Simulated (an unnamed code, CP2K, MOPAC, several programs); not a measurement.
Energy against volume for a 10-atom cell of Cs2TlBiF6 started from a crystallographic database, at fixed shape and fractional coordinates, computed by several methods (PBE and r2SCAN, where shown, with plane waves in the unnamed code); the cell shown is that of r2SCAN. With free coordinates or axes held, a curve is too stiff, and on another method's shape its minimum isn't the method's own volume. It is cubic, Fm-3m (No. 225); a = 9.788 Å in the conventional setting, 23.44 Å³ an atom. Around Cs lie 12 F at 3.47 Å; around Tl lie 6 F at 2.64 Å; around Bi lie 6 F at 2.25 Å; around F lie 1 Bi at 2.25 Å and 1 Tl at 2.64 Å and 4 Cs at 3.47 Å. The values are computed, spin-unpolarised, and not measurements. Energies count from each curve's lowest point; fits are third-order Birch-Murnaghan.

```cif
data_structure
_symmetry_space_group_name_H-M 'Fm-3m'
_symmetry_Int_Tables_number 225
_cell_length_a 9.7882
_cell_length_b 9.7882
_cell_length_c 9.7882
_cell_angle_alpha 90.000
_cell_angle_beta 90.000
_cell_angle_gamma 90.000
_cell_volume 937.79
loop_
_atom_site_label
_atom_site_type_symbol
_atom_site_symmetry_multiplicity
_atom_site_Wyckoff_symbol
_atom_site_fract_x
_atom_site_fract_y
_atom_site_fract_z
_atom_site_occupancy
Cs1 Cs 8 c 0.25000 0.75000 0.75000 1
Tl1 Tl 4 b 0.50000 0.00000 0.00000 1
Bi1 Bi 4 a 0.00000 0.00000 0.00000 1
F1 F 24 e 0.23025 0.00000 0.00000 1
```

Task: r2SCAN, on the shape of its own relaxed cell, gives
```tsv
V (Å³/atom)	E (meV/atom)
22.038	13.35
22.741	3.19
23.445	0.00
24.148	2.69
24.851	10.31
```
What equilibrium volume and bulk modulus follow?

Result: V₀ = 23.45 Å³ an atom and B₀ = 44 GPa.

Task: PBE/DZVP (CP2K), on the shape of the cell shown, gives

| V (Å³/atom) | E (meV/atom) |
| --- | --- |
| 20.631 | 122.18 |
| 22.038 | 48.14 |
| 23.445 | 11.46 |
| 24.851 | 0.00 |
| 26.258 | 7.48 |

What equilibrium volume and bulk modulus follow?

Result: V₀ = 24.92 Å³ an atom and B₀ = 36 GPa.

Task: PBE, on the shape of its own relaxed cell, gives

| V (Å³/atom) | E (meV/atom) |
| --- | --- |
| 23.268 | 11.98 |
| 24.010 | 2.83 |
| 24.753 | 0.00 |
| 25.495 | 2.36 |
| 26.238 | 9.23 |

What equilibrium volume and bulk modulus follow?

Result: V₀ = 24.76 Å³ an atom and B₀ = 38 GPa.

PBE/SZV (CP2K), on the shape of the cell shown:
```
V (Å³/atom)  E (meV/atom)
     20.631        204.53
     22.038         99.04
     23.445         38.17
     24.851          7.64
     26.258          0.00
```
The lowest point is an end point, so the minimum isn't bracketed.

PM7 (MOPAC), on the shape of the cell shown, as a cluster of 40 atoms at the zone centre:
```csv
V (Å³/atom),E (meV/atom)
20.631,0.00
22.038,87.48
23.445,178.44
24.851,269.02
26.258,364.64
```
The lowest point is an end point, so the minimum isn't bracketed.

Wall time of the runs, where recorded: PBE single point in the unnamed code (5 runs, 10 atoms), 2.7 to 3.1 s each on 2 threads; r2SCAN single point in the unnamed code (5 runs, 10 atoms), 7.5 to 8.1 s each on 2 threads. They ran on Arm Neoverse V2. The times give a sense of scale, and aren't a controlled comparison. The hosts were shared with other jobs. The unnamed code was a development build.
